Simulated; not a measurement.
# Hf2AlN3: one candidate of a structure search

The task: take a trial cell of Hf2AlN3 to zero force and stress.

Program: an electronic-structure code. Level of theory: DFT PBE, scalar-relativistic, plane waves, PAW. These are calculated values, not measurements.

## (1) The structure to begin with

It takes space group P-3m1 (No. 164, trigonal). Conventional cell: a = 3.432 Å, b = 3.432 Å, c = 8.407 Å, α = 90.00°, β = 90.00°, γ = 120.00°. Hf (site symmetry 3m) has 6 N at 2.43 Å as nearest neighbours. Al (site symmetry -3m) is surrounded by 6 N at 2.43 Å. N (site symmetry 3m) is surrounded by 3 Hf at 2.43 Å and 3 Al at 2.43 Å. N (site symmetry -3m) is surrounded by 6 Hf at 2.43 Å.

As a file:

```
CELL_PARAMETERS angstrom
3.43198 0.00000 0.00000
-1.71599 2.97219 0.00000
0.00000 0.00000 8.40661
ATOMIC_POSITIONS crystal
Hf 0.33333 0.66667 0.16667
Hf 0.66667 0.33333 0.83333
Al 0.00000 0.00000 0.50000
N 0.66667 0.33333 0.33333
N 0.33333 0.66667 0.66667
N 0.00000 0.00000 0.00000
```

The start is an ordering of an alloy on its end members' structure types: elements ordered on the sites of the HfN type, Hf/Al on Hf (P-3m1, No. 164).

## (2) Probe: one point on a coarse mesh

Input file input.yaml:

```yaml
crystal:
  lattice:
    - [3.43198459, 0.0, 0.0]
    - [-1.7159923, 2.97218584, 0.0]
    - [0.0, 0.0, 8.40661105]
  atoms:
    - { symbol: Hf, position: [0.33333333, 0.66666667, 0.16666667] }
    - { symbol: Hf, position: [0.66666667, 0.33333333, 0.83333333] }
    - { symbol: Al, position: [0.0, 0.0, 0.5] }
    - { symbol: "N", position: [0.66666667, 0.33333333, 0.33333333] }
    - { symbol: "N", position: [0.33333333, 0.66666667, 0.66666667] }
    - { symbol: "N", position: [0.0, 0.0, 0.0] }
basis:
  ecutwfc: 420
kpoints:
  mp_grid: { grid: [6, 6, 2] }
hamiltonian:
  xc: pbe
scf:
  occupations: { method: gaussian, width: 0.1 }
  lower_state_search: "off"
output:
  forces: true
  stress: true
  eigenvalues: true
```

Launch:

```bash
$ dft run input.yaml --threads 1 --pin off --max-ram 2560MiB --backend cpu --events-out ev --progress --plain --runs-dir out
```

Output (excerpt; [...] marks lines left out):

```text
[...]
SCF converged after 9 iterations
Free energy (F): -33137.302350 eV
[...]
E sigma→0 (E₀):  -33137.297209 eV
Entropy (-TS):   -0.010282 eV (-1.714 meV/atom)
Fermi energy:    15.045346 eV
[...]
--- Forces (eV/Å), atoms counted from 1 ---
  atom   1  Hf     0.00000000     0.00000000    -1.11919897
  atom   2  Hf    -0.00000000    -0.00000000     1.11919897
  atom   3  Al     0.00000000    -0.00000000     0.00000000
  atom   4  N     -0.00000000     0.00000000     0.34649739
  atom   5  N      0.00000000    -0.00000000    -0.34649739
  atom   6  N     -0.00000000     0.00000000     0.00000000
[...]
--- Stress (GPa, compression-positive) ---
      -36.187934       0.000000       0.000000
        0.000000     -36.187934       0.000000
        0.000000       0.000000     -31.861191
  P = ⅓ Tr σ = -34.7457 GPa (-347.457 kbar)
--- Band table (eV; the first three rows and the last of 14) ---
[...]
```

It took 3.1 s on 1 thread of Intel Xeon Platinum 8259CL at 2.50GHz (Skylake/Cascade Lake), shared host; peak memory 0.42 GiB.

From the probe: pressure -34.7 GPa, largest force 1.12 eV/Å, gap on this mesh none (metal). A guess like this is first relaxed loosely on the coarse mesh.

## (3) A loose first relaxation

input.yaml: that of step 2 with these lines changed.

```diff
@@ -25 +25,6 @@
   eigenvalues: true
+relax:
+  adjacent_minimum: "off"
+  f_tol: 0.04
+  max_steps: 70
+  cell: { stress_tol: 0.4 }
```

Launch:

```bash
$ dft run input.yaml --threads 1 --pin off --max-ram 2560MiB --backend cpu --events-out ev --progress --plain --runs-dir out
```

Output:

```text
Warning: RAYON_NUM_THREADS=1 ignored (pool sized by the plan → 1); use --threads N
Engine: dft, x86_64-unknown-linux-gnu
Pseudopotentials: kind: paw
Pseudopotential: Hf, paw, valence charge 26, recommended cutoff 420 eV (normal), Hf.paw
Pseudopotential: Al, paw, valence charge 3, recommended cutoff 420 eV (normal), Al.paw
Pseudopotential: N, paw, valence charge 5, recommended cutoff 420 eV (normal), N.paw
Functional definition: PBE
  parameter kappa = 0.804
  parameter beta = 0.06672455060314922
  exchange = pbe_x(kappa = kappa, mu = beta*pi^2/3)
  correlation = pbe_c(beta = beta)
Crystal: 6 atoms, lattice volume = 85.752 Å³
Basis set: ecut = 420 eV, 1661 PW (Γ), exchange–correlation on 48×48×120 points (8 copies of the dense FFT grid, shifted against one another)
Bands: 42, of which v1, the nominal top of the filled ones, is band 35 counted from 1 (34 counted from 0)
Symmetry: 12 space group operations
Space group: P-3m1 (ITA 164), of the structure as read, at distance tolerance 4.4e-5 Å
k-points: 14 of 72
Non-local potential: Hf, projectors of the file, l = 0: 3, l = 1: 2, l = 2: 2, l = 3: 3
Non-local potential: Al, projectors of the file, l = 0: 2, l = 1: 2, l = 2: 1
Non-local potential: N, projectors of the file, l = 0: 2, l = 1: 2, l = 2: 1
PAW form: soft (Blöchl's): semilocal exchange-correlation on the pseudo side does not see the compensation charge
PAW one-centre angular grid: Hf, 590 points (default); XC on 64 Gauss nodes
PAW one-centre angular grid: Al, 110 points (default); XC on 64 Gauss nodes
PAW one-centre angular grid: N, 110 points (default); XC on 64 Gauss nodes
Initial density: superposition of atomic densities (neutral atoms: chi_scale 0, normalization atom), corrected by the library's trained network
Initial wavefunctions: pseudopotential atomic-orbital guess
Functional: x = pbe(κ = 0.804, μ = 0.2195149727645171), c = pbe(β = 0.06672455060314922)
SCF iter   1: F=—  HF=-33137.303493 eV  |F-HF|=—  |Δ(HF+E_count)|=         —  Δρ=3.84e-3  dr2=1.05e-2  ethr=1.77e-3  ⟨swp⟩=5.1  Hψ=1940  notcnv=0
preconditioner: auto → Kerker (q_TF=auto, 2.638 Å⁻¹)  [metal: Δε(μ)=0.076 eV  Ē_g=16.189 eV  σ=0.100 eV  W_gap=0.40  n_scr=36 (ndim 8)  ℏωp=32.6 eV  f_vac=0.000  D(μ)=2.02/eV (n_scr^D=4)]
SCF iter   2: F=—  HF=-33137.302857 eV  |F-HF|=—  |Δ(HF+E_count)|=   6.36e-4  Δρ=1.94e-3  dr2=4.03e-3  ethr=1.50e-5  ⟨swp⟩=2.0  Hψ=862  notcnv=0
SCF iter   3: F=—  HF=-33137.302595 eV  |F-HF|=—  |Δ(HF+E_count)|=   2.62e-4  Δρ=9.20e-4  dr2=1.62e-3  ethr=5.76e-6  ⟨swp⟩=1.1  Hψ=570  notcnv=0
SCF iter   4: F=—  HF=-33137.302383 eV  |F-HF|=—  |Δ(HF+E_count)|=   2.12e-4  Δρ=3.61e-4  dr2=4.31e-4  ethr=2.32e-6  ⟨swp⟩=2.0  Hψ=721  notcnv=0
SCF iter   5: F=—  HF=-33137.302326 eV  |F-HF|=—  |Δ(HF+E_count)|=   5.70e-5  Δρ=1.85e-4  dr2=8.24e-5  ethr=6.15e-7  ⟨swp⟩=2.0  Hψ=904  notcnv=0
SCF iter   6: F=—  HF=-33137.302352 eV  |F-HF|=—  |Δ(HF+E_count)|=   2.65e-5  Δρ=7.97e-5  dr2=1.25e-5  ethr=1.18e-7  ⟨swp⟩=2.0  Hψ=924  notcnv=0
SCF iter   7: F=—  HF=-33137.302350 eV  |F-HF|=—  |Δ(HF+E_count)|=   2.09e-6  Δρ=3.46e-5  dr2=1.91e-6  ethr=1.79e-8  ⟨swp⟩=2.0  Hψ=1041  notcnv=0
SCF iter   8: F=—  HF=-33137.302350 eV  |F-HF|=—  |Δ(HF+E_count)|=   3.74e-7  Δρ=1.40e-5  dr2=2.69e-7  ethr=2.73e-9  ⟨swp⟩=2.6  Hψ=912  notcnv=0
SCF iter   9: F=-33137.302350 eV  HF=-33137.302350 eV  |F-HF|=1.55e-8  |Δ(HF+E_count)|=   4.70e-8  Δρ=5.18e-6  dr2=2.98e-8  ethr=1.43e-10  ⟨swp⟩=7.8  Hψ=2289  notcnv=0
SCF 1 converged in 9 iterations: F = -33137.302350 eV  dr2 = 2.98e-8
relax step   1: F+E_penalty+E_count = -33137.30234975 eV  Δ(F+E_penalty+E_count) = +0.000e0 eV  max|allowed force component| = 1.119e0 eV/Å  Δτ_max = 0.0000 Å  P = -34.746 GPa  Ω = 85.752 Å³  (9 SCF iters, dr2 threshold 1.00e-7 eV, accepted)
Crystal: 6 atoms, lattice volume = 74.402 Å³
Basis set: ecut = 420 eV, 1515 PW (Γ), exchange–correlation on 48×48×120 points (8 copies of the dense FFT grid, shifted against one another)
Initial density: handed on by an earlier stage of this run
Initial wavefunctions: those handed on with the density
iter 1 solved again at ethr=2.23e-3 eV; its pass at ethr=3.10e-3 eV (dr2=1.56e0 eV) is discarded
SCF iter   1: F=—  HF=-33139.827160 eV  |F-HF|=—  |Δ(HF+E_count)|=         —  Δρ=2.00e-2  dr2=1.57e0  ethr=2.23e-3  ⟨swp⟩=1.0  Hψ=2910  notcnv=0
preconditioner: auto → Kerker (q_TF=auto, 2.701 Å⁻¹)  [metal: Δε(μ)=0.074 eV  Ē_g=16.770 eV  σ=0.100 eV  W_gap=0.40  n_scr=24 (ndim 8)  ℏωp=35.0 eV  f_vac=0.000  D(μ)=2.29/eV (n_scr^D=24)]
SCF iter   2: F=—  HF=-33139.698766 eV  |F-HF|=—  |Δ(HF+E_count)|=   1.28e-1  Δρ=1.05e-2  dr2=8.17e-1  ethr=2.23e-3  ⟨swp⟩=2.0  Hψ=689  notcnv=0
SCF iter   3: F=—  HF=-33139.589005 eV  |F-HF|=—  |Δ(HF+E_count)|=   1.10e-1  Δρ=6.78e-3  dr2=2.51e-1  ethr=1.17e-3  ⟨swp⟩=2.0  Hψ=769  notcnv=0  defer=30
SCF iter   4: F=—  HF=-33139.545770 eV  |F-HF|=—  |Δ(HF+E_count)|=   4.32e-2  Δρ=2.67e-3  dr2=1.05e-2  ethr=3.58e-4  ⟨swp⟩=2.1  Hψ=739  notcnv=0  defer=30
SCF iter   5: F=—  HF=-33139.546602 eV  |F-HF|=—  |Δ(HF+E_count)|=   8.31e-4  Δρ=1.82e-3  dr2=2.70e-3  ethr=1.51e-5  ⟨swp⟩=2.3  Hψ=1192  notcnv=0  defer=25
SCF iter   6: F=—  HF=-33139.543976 eV  |F-HF|=—  |Δ(HF+E_count)|=   2.63e-3  Δρ=5.68e-4  dr2=4.42e-4  ethr=3.86e-6  ⟨swp⟩=2.0  Hψ=1050  notcnv=0  defer=25
SCF iter   7: F=—  HF=-33139.543839 eV  |F-HF|=—  |Δ(HF+E_count)|=   1.37e-4  Δρ=2.12e-4  dr2=4.86e-5  ethr=6.31e-7  ⟨swp⟩=2.0  Hψ=1053  notcnv=0  defer=25
SCF iter   8: F=—  HF=-33139.543837 eV  |F-HF|=—  |Δ(HF+E_count)|=   1.82e-6  Δρ=8.16e-5  dr2=5.02e-6  ethr=6.95e-8  ⟨swp⟩=2.0  Hψ=1063  notcnv=0  defer=25
SCF iter   9: F=—  HF=-33139.543836 eV  |F-HF|=—  |Δ(HF+E_count)|=   7.99e-7  Δρ=4.26e-5  dr2=1.53e-6  ethr=7.17e-9  ⟨swp⟩=2.0  Hψ=930  notcnv=0  defer=25
SCF iter  10: F=-33139.543836 eV  HF=-33139.543836 eV  |F-HF|=6.39e-8  |Δ(HF+E_count)|=   2.87e-7  Δρ=1.23e-5  dr2=1.05e-7  ethr=8.57e-10  ⟨swp⟩=10.3  Hψ=2598  notcnv=0
SCF 2 converged in 10 iterations: F = -33139.543836 eV  dr2 = 1.05e-7
relax step   2: F+E_penalty+E_count = -33139.54383598 eV  Δ(F+E_penalty+E_count) = -2.241e0 eV  max|allowed force component| = 1.477e0 eV/Å  Δτ_max = 0.0506 Å  P = -22.148 GPa  Ω = 74.402 Å³  energy of the carried Pulay correction = +2.401e-2 eV  (10 SCF iters, dr2 threshold 6.00e-7 eV, accepted)
Crystal: 6 atoms, lattice volume = 64.015 Å³
Basis set: ecut = 420 eV, 1249 PW (Γ), exchange–correlation on 48×48×120 points (8 copies of the dense FFT grid, shifted against one another)
iter 1 solved again at ethr=6.14e-4 eV; its pass at ethr=3.10e-3 eV (dr2=4.30e-1 eV) is discarded
SCF iter   1: F=—  HF=-33140.674169 eV  |F-HF|=—  |Δ(HF+E_count)|=         —  Δρ=1.91e-2  dr2=4.29e-1  ethr=6.14e-4  ⟨swp⟩=1.0  Hψ=2942  notcnv=0
preconditioner: auto → Kerker (q_TF=auto, 2.769 Å⁻¹)  [metal: Δε(μ)=0.096 eV  Ē_g=17.289 eV  σ=0.100 eV  W_gap=0.49  n_scr=24 (ndim 8)  ℏωp=37.7 eV  f_vac=0.000  D(μ)=1.83/eV (n_scr^D=4)]
SCF iter   2: F=—  HF=-33140.616595 eV  |F-HF|=—  |Δ(HF+E_count)|=   5.76e-2  Δρ=8.36e-3  dr2=2.02e-1  ethr=6.13e-4  ⟨swp⟩=2.0  Hψ=885  notcnv=0
preconditioner: auto → Resta (q_TF=auto, 2.769 Å⁻¹)  ε∞=5.7  [insulator: Δε(μ)=0.116 eV  Ē_g=17.312 eV  σ=0.100 eV  W_gap=0.59  n_scr=24 (ndim 8)  ℏωp=37.7 eV  f_vac=0.000  D(μ)=1.94/eV (n_scr^D=10)  ε∞_Penn≈5.7]
SCF iter   3: F=—  HF=-33140.583422 eV  |F-HF|=—  |Δ(HF+E_count)|=   3.32e-2  Δρ=3.79e-3  dr2=3.33e-2  ethr=2.88e-4  ⟨swp⟩=2.1  Hψ=783  notcnv=0
SCF iter   4: F=—  HF=-33140.579102 eV  |F-HF|=—  |Δ(HF+E_count)|=   4.32e-3  Δρ=1.33e-3  dr2=1.18e-3  ethr=4.76e-5  ⟨swp⟩=2.0  Hψ=1060  notcnv=0  defer=5
SCF iter   5: F=—  HF=-33140.576753 eV  |F-HF|=—  |Δ(HF+E_count)|=   2.35e-3  Δρ=6.75e-4  dr2=2.00e-4  ethr=1.69e-6  ⟨swp⟩=2.0  Hψ=1045  notcnv=0  defer=5
SCF iter   6: F=—  HF=-33140.576801 eV  |F-HF|=—  |Δ(HF+E_count)|=   4.79e-5  Δρ=1.75e-4  dr2=1.40e-5  ethr=2.85e-7  ⟨swp⟩=2.0  Hψ=1044  notcnv=0  defer=5
SCF iter   7: F=-33140.576800 eV  HF=-33140.576800 eV  |F-HF|=1.10e-8  |Δ(HF+E_count)|=   7.89e-7  Δρ=3.12e-5  dr2=5.02e-7  ethr=8.57e-10  ⟨swp⟩=8.5  Hψ=3032  notcnv=0
SCF 3 converged in 7 iterations: F = -33140.576800 eV  dr2 = 5.02e-7
relax step   3: F+E_penalty+E_count = -33140.57680036 eV  Δ(F+E_penalty+E_count) = -1.033e0 eV  max|allowed force component| = 7.094e-1 eV/Å  Δτ_max = 0.1894 Å  P = +3.566 GPa  Ω = 64.015 Å³  energy of the carried Pulay correction = +4.919e-2 eV  (7 SCF iters, dr2 threshold 6.00e-7 eV, accepted)
[... 10 lines left out ...]
relax step   4: F+E_penalty+E_count = -33140.59304646 eV  Δ(F+E_penalty+E_count) = -1.625e-2 eV  max|allowed force component| = 4.511e-1 eV/Å  Δτ_max = 0.0316 Å  P = -1.174 GPa  Ω = 65.099 Å³  energy of the carried Pulay correction = +4.640e-2 eV  (6 SCF iters, dr2 threshold 6.00e-7 eV, accepted)
[... 12 lines left out ...]
relax step   5: F+E_penalty+E_count = -33140.60384670 eV  Δ(F+E_penalty+E_count) = -1.080e-2 eV  max|allowed force component| = 1.252e-2 eV/Å  Δτ_max = 0.0145 Å  P = -0.125 GPa  Ω = 64.872 Å³  energy of the carried Pulay correction = +4.698e-2 eV  (8 SCF iters, dr2 threshold 6.00e-7 eV, accepted)
[... 12 lines left out ...]
relax step   6: F+E_penalty+E_count = -33140.58796974 eV  Δ(F+E_penalty+E_count) = +1.588e-2 eV  max|allowed force component| = 9.615e-3 eV/Å  Δτ_max = 0.0000 Å  P = -0.494 GPa  Ω = 64.872 Å³  stress off target by 5.85e-1 GPa  SCF on the basis re-selected at this cell (its energy is not comparable with the rows above)  (7 SCF iters)
[... 11 lines left out ...]
relax step   7: F+E_penalty+E_count = -33140.58860845 eV  Δ(F+E_penalty+E_count) = -6.387e-4 eV  max|allowed force component| = 1.329e-2 eV/Å  Δτ_max = 0.0009 Å  P = +0.063 GPa  Ω = 64.728 Å³  energy of the carried Pulay correction = +4.296e-4 eV  (6 SCF iters, dr2 threshold 6.00e-7 eV, accepted)
iter 1 solved again at ethr=1.78e-8 eV; its pass at ethr=3.10e-3 eV (dr2=1.25e-5 eV) is discarded
SCF iter   1: F=—  HF=-33140.588069 eV  |F-HF|=—  |Δ(HF+E_count)|=         —  Δρ=1.55e-5  dr2=1.18e-7  ethr=1.78e-8  ⟨swp⟩=3.8  Hψ=3763  notcnv=0
SCF iter   2: F=—  HF=-33140.588120 eV  |F-HF|=—  |Δ(HF+E_count)|=   5.19e-5  Δρ=9.25e-6  dr2=7.22e-8  ethr=1.69e-10  ⟨swp⟩=2.1  Hψ=1031  notcnv=0
SCF iter   3: F=—  HF=-33140.588120 eV  |F-HF|=—  |Δ(HF+E_count)|=   9.63e-9  Δρ=4.04e-6  dr2=3.64e-8  ethr=1.03e-10  ⟨swp⟩=2.6  Hψ=1050  notcnv=0
SCF iter   4: F=—  HF=-33140.588120 eV  |F-HF|=—  |Δ(HF+E_count)|=   4.07e-9  Δρ=2.12e-6  dr2=1.06e-8  ethr=5.20e-11  ⟨swp⟩=2.9  Hψ=1077  notcnv=0
SCF iter   5: F=-33140.588120 eV  HF=-33140.588120 eV  |F-HF|=5.53e-10  |Δ(HF+E_count)|=   1.56e-9  Δρ=5.93e-7  dr2=6.00e-10  ethr=5.49e-12  ⟨swp⟩=3.6  Hψ=2248  notcnv=0
SCF 8 converged in 5 iterations: F = -33140.588120 eV  dr2 = 6.00e-10
relax step   8: F+E_penalty+E_count = -33140.58812041 eV  Δ(F+E_penalty+E_count) = +4.880e-4 eV  max|allowed force component| = 1.269e-2 eV/Å  Δτ_max = 0.0000 Å  P = +0.058 GPa  Ω = 64.728 Å³  stress off target by 1.57e-1 GPa  SCF on the basis re-selected at this cell (its energy is not comparable with the rows above)  (5 SCF iters)
basis re-selected at this cell: Δ(F+E_penalty+E_count) = +4.880e-4 eV, ΔP = -0.005 GPa vs the last step (what re-selecting the basis moved, of the pressure what is left beyond the Pulay correction that the steps carried, after the strain that the cell walked since its last selection, with what the two solves' SCF thresholds leave and, on support functions, any second-order correction that the steps lacked; it is no measure of the basis error at this ecutwfc). This SCF's stress stands 1.57e-1 GPa from its target on what of the cell is left free (relax.cell.stress_tol is 4.00e-1 GPa) and its largest allowed force component is 1.27e-2 eV/Å (relax.f_tol is 4.00e-2 eV/Å): within both
SCF converged after 5 iterations
Free energy (F): -33140.588120 eV
Harris-Foulkes:  -33140.588120 eV  (|F-HF|=5.53e-10)
Internal energy: -33140.579212 eV  (E = F + TS)
E sigma→0 (E₀):  -33140.583666 eV
Entropy (-TS):   -0.008909 eV (-1.485 meV/atom)
Fermi energy:    20.249238 eV
--- Per-component energies (eV) ---
  E_band       = 247.109108
  E_kinetic    = 1273.174393
  E_local      = -13528.203348  (includes V_loc(G=0)·N_el)
  E_nonlocal   = -2343.073434
  E_hartree    = 6429.274385
  E_xc         = -825.594050
  E_vxc        = -798.458348  (∫ρ·V_xc dr)
  E_paw        = -14704.215537  (= ΣΔE_a)
  E_vpaw       = 2785.123263  (= ΣTr[D̂ρ^β])
  E_aug_tail   = 0.000281  (compensation charges beyond the density's cutoff)
  E_ewald      = -9441.941901
  E_smearing   = -0.008909  (= −TS)
  E_closure    = -0.000000  (closes the sum)
  Σ components = -33140.588120   (vs F -33140.588120, Δ=0.00e0)
--- Forces (eV/Å), atoms counted from 1 ---
  atom   1  Hf     0.00000000    -0.00000000    -0.01268541
  atom   2  Hf    -0.00000000     0.00000000     0.01268541
  atom   3  Al     0.00000000     0.00000000     0.00000000
  atom   4  N     -0.00000000     0.00000000     0.00944974
  atom   5  N      0.00000000    -0.00000000    -0.00944974
  atom   6  N      0.00000000     0.00000000     0.00000000
  max |Σ_I F_I| component: 7.40e-17 eV/Å
--- Stress (GPa, compression-positive) ---
        0.008126       0.000000      -0.000000
        0.000000       0.008126      -0.000000
       -0.000000      -0.000000       0.156922
  P = ⅓ Tr σ = 0.0577 GPa (0.577 kbar)
--- Band table (eV; the first three rows and the last of 14) ---
  k-point 0: bands = ["-42.3339", "-42.2941", "-11.5675", "-10.9631", "-10.7499", "-10.7499", "-10.7020", "-10.7020", "2.4974", "4.1810", "4.6957", "7.7300", "7.7487", "7.7487", "7.7736", "7.7824", "7.8015", "7.8015", "7.8325", "7.8325", "7.8348", "7.8582", "7.8582", "7.8735", "7.8752", "12.4213", "13.1614", "14.7257", "14.7257", "16.5277", "16.5277", "17.7481", "17.7481", "17.9049", "20.0663", "20.7815", "20.7815", "21.6160", "22.1555", "22.9521", "22.9521", "23.6197"]
  k-point 1: bands = ["-42.3339", "-42.2941", "-11.5639", "-10.9676", "-10.7498", "-10.7498", "-10.7021", "-10.7021", "3.0019", "3.1490", "5.2894", "7.7172", "7.7484", "7.7484", "7.7717", "7.7932", "7.8014", "7.8014", "7.8330", "7.8330", "7.8581", "7.8581", "7.8735", "7.8752", "7.9000", "11.3871", "14.6749", "14.6749", "15.2965", "16.0246", "16.9434", "16.9434", "17.3080", "17.3080", "20.3806", "20.9278", "20.9278", "22.1891", "22.8183", "22.8183", "23.2419", "23.2460"]
  k-point 2: bands = ["-42.3173", "-42.2822", "-11.4993", "-11.0448", "-10.9237", "-10.8808", "-10.8150", "-10.7351", "2.9804", "4.1894", "4.8972", "7.7490", "7.7564", "7.7628", "7.7866", "7.8017", "7.8047", "7.8091", "7.8248", "7.8280", "7.8426", "7.8490", "7.8524", "7.8529", "7.8621", "12.7156", "12.9671", "14.8427", "14.9347", "15.4017", "16.0989", "16.2555", "17.0789", "17.3584", "19.8059", "20.9079", "21.6441", "22.0063", "22.7862", "23.4346", "23.4534", "23.8710"]
  k-point 13: bands = ["-42.2499", "-42.2499", "-11.4752", "-11.3873", "-11.3873", "-11.2394", "-10.9658", "-10.9658", "4.3306", "5.1543", "5.1543", "7.7716", "7.7716", "7.7943", "7.8124", "7.8138", "7.8138", "7.8244", "7.8297", "7.8297", "7.8432", "7.8432", "7.8667", "7.8667", "7.9136", "12.3738", "13.2024", "13.2024", "13.9792", "14.0871", "14.0871", "14.5275", "16.4541", "16.4541", "21.7357", "21.8092", "21.8092", "22.4262", "24.0139", "24.0139", "25.4121", "26.3415"]
--- Relaxed structure (6 steps of the walk, 6 accepted, 2 SCFs on fresh bases) ---
  F+E_penalty+E_count = -33140.58812041 eV   max|allowed force component| = 1.269e-2 eV/Å   (the final SCF, on the basis selected at the relaxed cell)
  cell:  # Å, volume = 64.7278 Å³
    - [3.1115978148235817, 2.61726375932886e-9, 3.0375790814637995e-17]
    - [-1.555798909678408, 2.694722752688737, 1.1118311098199559e-17]
    - [7.440518796574778e-17, 7.440518809091706e-17, 7.71957256796044]
  atoms:
    - { symbol: Hf, position: [0.3333333333333333, 0.6666666666666666, 0.1666560798450763] }
    - { symbol: Hf, position: [0.6666666666666666, 0.33333333333333337, 0.8333439201549236] }
    - { symbol: Al, position: [6.162975822039155e-33, 1.0785207688568521e-32, 0.49999999999999994] }
    - { symbol: N, position: [0.6666666666666666, 0.3333333333333333, 0.3546812387014888] }
    - { symbol: N, position: [0.3333333333333333, 0.6666666666666666, 0.6453187612985112] }
    - { symbol: N, position: [8.771706508557968e-33, -4.530265754790688e-34, -2.0420279106034235e-19] }
```

Wall time 26 s (1 thread of Intel Xeon Platinum 8259CL at 2.50GHz (Skylake/Cascade Lake), shared host); peak memory 0.43 GiB.

Step by step:

| step | E - E(step 1) (eV/cell) | largest force component (eV/Å) | pressure (GPa) | volume (Å³) |
| --- | --- | --- | --- | --- |
| 1 | 0.0000 | 1.1192 | -34.75 | 85.75 |
| 2 | -2.2415 | 1.4766 | -22.15 | 74.40 |
| 3 | -3.2745 | 0.7094 | 3.57 | 64.02 |
| 4 | -3.2907 | 0.4511 | -1.17 | 65.10 |
| 5 | -3.3015 | 0.0125 | -0.13 | 64.87 |
| 6 | -3.2856 | 0.0096 | -0.49 | 64.87 |
| 7 | -3.2863 | 0.0133 | 0.06 | 64.73 |
| 8 | -3.2858 | 0.0127 | 0.06 | 64.73 |

Step 1 is the start. Steps 6, 8 each repeat the geometry before them on a plane-wave basis chosen anew, so the energy can jump there without any move.

|  | before | after | change |
| --- | --- | --- | --- |
| a (Å) | 3.432 | 3.112 | -9.3 % |
| b (Å) | 3.432 | 3.112 | -9.3 % |
| c (Å) | 8.407 | 7.720 | -8.2 % |
| volume (Å³/atom) | 14.29 | 10.79 | -24.5 % |
| shortest distance (Å) | 2.427 | 2.118 | -12.7 % |
| space group (0.01 Å) | P-3m1 | P-3m1 | same |

The run keeps the 12 symmetry operations of the start, so it could not have lowered the symmetry.

(Part 1 of 2 ends here.)
